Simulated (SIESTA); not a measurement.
NbAu2 under changes of volume

One of the cells (16.687 Å³/atom); the others are scaled copies at fixed shape and fractional positions:

```
Au Nb
1.0
     4.61000    0.00000    0.00000
    -2.30500    3.99238    0.00000
     0.00000    0.00000    2.72000
Au Nb
2 1
Cartesian
  2.3050 1.3308 1.3600
  0.0000 2.6616 1.3600
  0.0000 0.0000 0.0000
```

| Quantity | Value |
| --- | --- |
| Program | SIESTA 5.4.2 |
| Functional | LDA |
| Potentials or basis | PseudoDojo 0.4 standard (LDA files) |
| Basis | DZP (energy shift 0.003 Ry; two zetas on semicore shells) |
| Grid cutoff | 800 Ry |
| Energy shift | 0.003 Ry |
| k mesh | 7 × 7 × 10 |
| Occupations | fermi-dirac, width 0.05 eV |
| Spin | no spin polarisation |

```tsv
volume (Å³/atom)	energy over the lowest point (meV/atom)	pressure (GPa)
15.686	32.08	13.9
16.020	9.97	7.6
16.353	0.00	2.2
16.687	0.38	-2.5
17.021	10.18	-6.8
17.355	28.22	-10.4
17.688	?	?
```

Task: What does the run at 17.688 Å³/atom give?

Result: Energy over the lowest point 53.28 meV/atom; pressure -13.5 GPa.

Worked out: A Birch-Murnaghan fit of order 3 (a polynomial in V^(-2/3)) to the other rows has its minimum at 16.50 Å³/atom with B0 = V·E''(V) = 237 GPa and B' = 5.2 at fixed shape and positions, which overstates the stiffness. It gives 53.42 meV/atom at 17.688 Å³/atom, against the run's 53.28, and -dE/dV = -13.7 GPa, against -13.5.

Energies are extrapolated to zero smearing.

Caveats: short orbitals over semicore shells can move pressures by several GPa; the basis of atomic orbitals isn't converged, which shifts pressures, moduli and gaps.

Time and hardware: 7 timed runs behind this (LDA single point; inputs of 3 atoms) took 74 to 93 s of wall time each (median 82 s), on one thread of Arm Neoverse V2. Launch command of the longest: `siesta NbAu2.fdf > NbAu2.out 2>&1`. The hosts were shared with other jobs, which can slow a run.
